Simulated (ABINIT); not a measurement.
CaGaSnH:

```
Sn Ga Ca H
1.0
     4.38520    0.00000    0.00000
    -2.19260    3.79769    0.00000
     0.00000    0.00000    4.96790
Sn Ga Ca H
1 1 1 1
Cartesian
  2.1926 1.2659 2.2182
  0.0000 0.0000 3.0622
  0.0000 2.5318 0.0000
  0.0000 0.0000 4.7891
```

Base run:

```yaml
Program: ABINIT 10.8.3 (patched build)
Functional: PBEsol
Potentials_or_basis: PseudoDojo NC SR PBEsol v0.4.1 standard
Cutoff: 1088 eV
k_mesh: 5 × 5 × 4
Occupations: fermi-dirac, width 0.05 eV
Spin: no spin polarisation
```

Its results: band gap on the k mesh 0.27 eV, indirect (least direct gap 0.69 eV); pressure -2.3 GPa; largest force 0.072 eV/Å.

**Question.** The run is repeated on the same cell with these changes: functional from PBEsol to LDA; potentials or basis from PseudoDojo NC SR PBEsol v0.4.1 standard to PseudoDojo NC SR LDA v0.4.1 standard. What comes out?

**Answer.** Band gap on the k mesh 0.25 eV, indirect (least direct gap 0.58 eV); pressure -4.3 GPa; largest force 0.110 eV/Å.

Caveats: spin-orbit coupling is left out, which moves the levels of the heavy elements; an odd mesh through Γ misses points on the zone boundary, where band edges often lie.

Not every run made on this cell is shown here.

Wall-clock times with 4 atoms in the input: PBEsol single point, 92 s on one thread of AMD EPYC 9R45 (Zen 5); LDA single point, 2.9 min on one thread of Arm Neoverse V1. Launch command: `abinit run.abi > log 2>&1`. This isn't a like-for-like benchmark. The hosts were shared, so the times are rough.
